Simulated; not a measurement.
# SiGeH₆ (singlet): inputs that go wrong at distance Ge1–H5 along a hydrogen transfer = 1.917 Å

2 inputs are run for SiGeH₆ (singlet) as typed; the log has to tell whether the result can be used and what must change.

Method: the settings change from run to run; program: unnamed code, Gaussian basis.

### Step 1. The geometry

The geometry derives from fragments relaxed apart (PBE0/def2-TZVP) and kept rigid, so it is no stationary point. A hydrogen atom is moved between rigid fragments. No spin-orbit coupling is included. The filled d shell of Ge counts as core when cores are frozen.

8 atoms, charge 0, spin multiplicity 1.

Atoms are counted from 1 here; the program's logs count them from 0.

Bond lengths: Ge1–H2 1.534 Å, Ge1–H3 1.534 Å, Ge1–H4 1.534 Å, Ge1–H5 1.917 Å, H5–Si6 1.440 Å, Si6–H7 1.526 Å, Si6–H8 1.526 Å. Angles: H2–Ge1–H3 109.5°, H2–Ge1–H4 109.5°, H2–Ge1–H5 109.5°, H3–Ge1–H4 109.5°, H3–Ge1–H5 109.5°, H4–Ge1–H5 109.5°, Ge1–H5–Si6 180.0°, H5–Si6–H7 113.7°, H5–Si6–H8 113.7°, H7–Si6–H8 91.2°.

### Step 2. Attempt 1

in.yaml

```yaml
crystal:
  periodic: [false, false, false]
  atoms:
    - {symbol: Ge, position_ang: [-0.961572, 0.016507, 0.000000]}
    - {symbol: H, position_ang: [-1.473022, 1.463106, 0.000001]}
    - {symbol: H, position_ang: [-1.473022, -0.706793, 1.252791]}
    - {symbol: H, position_ang: [-1.473022, -0.706793, -1.252792]}
    - {symbol: H, position_ang: [0.955428, 0.016507, 0.000000]}
    - {symbol: Si, position_ang: [2.395428, 0.016507, 0.000000]}
    - {symbol: H, position_ang: [3.007608, -0.857778, 1.090012]}
    - {symbol: H, position_ang: [3.007608, -0.857777, -1.090013]}
basis:
  gaussian: {orbitals: STO-3G}
correlation: {method: fic_mrcisd_q, electrons: valence, active_space: {window: {electrons: 2, orbitals: 2}, states: [{multiplicity: 1, irrep: Sigma, weights: [1]}]}}
scf: {omitted_lower_state_checks: [cluster_reference]}
```

Started as:

```bash
dft run in.yaml --threads 1 --pin off --events-out ev --progress --plain --max-ram 2393MiB
```

The log of the run:

```text
Functional definition: HF
  name "HF"
  cite "Fock, Z. Phys. 61, 126 (1930) doi:10.1007/BF01340294"
  parent pbe
  exchange = exact_x
  correlation = 0
these checks for a lower state are left out or cut short: cluster_reference
474 factors; integrals over basis functions are off by at most 3.8e-8 eV
mean field evaluation 1: about -63691.9060 eV, gradient 9.4e0 eV
mean field evaluation 2: about -63691.9175 eV, gradient 9.3e0 eV
mean field evaluation 4: about -63692.4422 eV, gradient 5.7e-1 eV
mean field evaluation 8: about -63692.4446 eV, gradient 2.4e-6 eV
mean field -63692.44455894 eV, -2340.6541652515 hartree, gradient 6.6e-6 eV, S^2 0.000000; 0 other end points of the search recorded, 0 dependent functions left out; unrestricted orbitals would lower it
reference -63692.44455894 eV, -2340.6541652515 hartree; 26, 26 occupied and 7, 7 virtual orbitals, 474 factors
Error: the irrep Sigma is not accepted for these orbitals, which take A', A'', or 1 to 2
```

Wall time 0.36 s (1 thread of AMD EPYC 7R43, shared host).

Diagnosis: The run stopped with an error. The symmetry label isn't in the molecule's group. Cure: name an irrep that the log lists.

### Step 3. Attempt 2

in.yaml

```yaml
crystal:
  periodic: [false, false, false]
  atoms:
    - {symbol: Ge, position_ang: [-0.961572, 0.016507, 0.000000]}
    - {symbol: H, position_ang: [-1.473022, 1.463106, 0.000001]}
    - {symbol: H, position_ang: [-1.473022, -0.706793, 1.252791]}
    - {symbol: H, position_ang: [-1.473022, -0.706793, -1.252792]}
    - {symbol: H, position_ang: [0.955428, 0.016507, 0.000000]}
    - {symbol: Si, position_ang: [2.395428, 0.016507, 0.000000]}
    - {symbol: H, position_ang: [3.007608, -0.857778, 1.090012]}
    - {symbol: H, position_ang: [3.007608, -0.857777, -1.090013]}
basis:
  gaussian: {orbitals: def2-mTZVP}
correlation: {active_space: {window: {electrons: 2, orbitals: 2}, states: [{multiplicity: 1, irrep: Sigma, weights: [1]}]}}
accuracy: high
```

Launched as before.

The log of the run:

```text
Functional definition: HF
  name "HF"
  cite "Fock, Z. Phys. 61, 126 (1930) doi:10.1007/BF01340294"
  parent pbe
  exchange = exact_x
  correlation = 0
1453 factors; integrals over basis functions are off by at most 6.5e-9 eV
mean field evaluation 1: about -64424.6352 eV, gradient 1.5e1 eV
mean field evaluation 2: about -64424.9940 eV, gradient 1.6e1 eV
mean field evaluation 4: about -64426.2755 eV, gradient 3.2e0 eV
mean field evaluation 8: about -64426.3033 eV, gradient 1.4e-1 eV
mean field evaluation 16: about -64426.3037 eV, gradient 6.4e-8 eV
mean field evaluation 32: about -64426.2898 eV, gradient 1.8e0 eV
mean field -64426.30369630 eV, -2367.6229911219 hartree, gradient 6.4e-8 eV, S^2 0.000000; 1 other end points of the search recorded, 0 dependent functions left out
reference -64426.30369630 eV, -2367.6229911219 hartree; 26, 26 occupied and 50, 50 virtual orbitals, 1453 factors
Error: the irrep Sigma is not accepted for these orbitals, which take A', A'', or 1 to 2
```

Wall time 3.2 s (1 thread of AMD EPYC 7R43, shared host).

**Diagnosis.** The run stopped with an error. The symmetry label isn't in the molecule's group. To mend it, name an irrep that the log lists.

### Step 4. Summary

| attempt | level | ended | cause | time |
| --- | --- | --- | --- | --- |
| 1 | MRCISD+Q(2,2)/STO-3G | stopped by an error | the symmetry label isn't in the molecule's group | 0.36 s |
| 2 | CASSCF(2,2)/def2-mTZVP | stopped by an error | the symmetry label isn't in the molecule's group | 3.2 s |

2 stopped by an error.
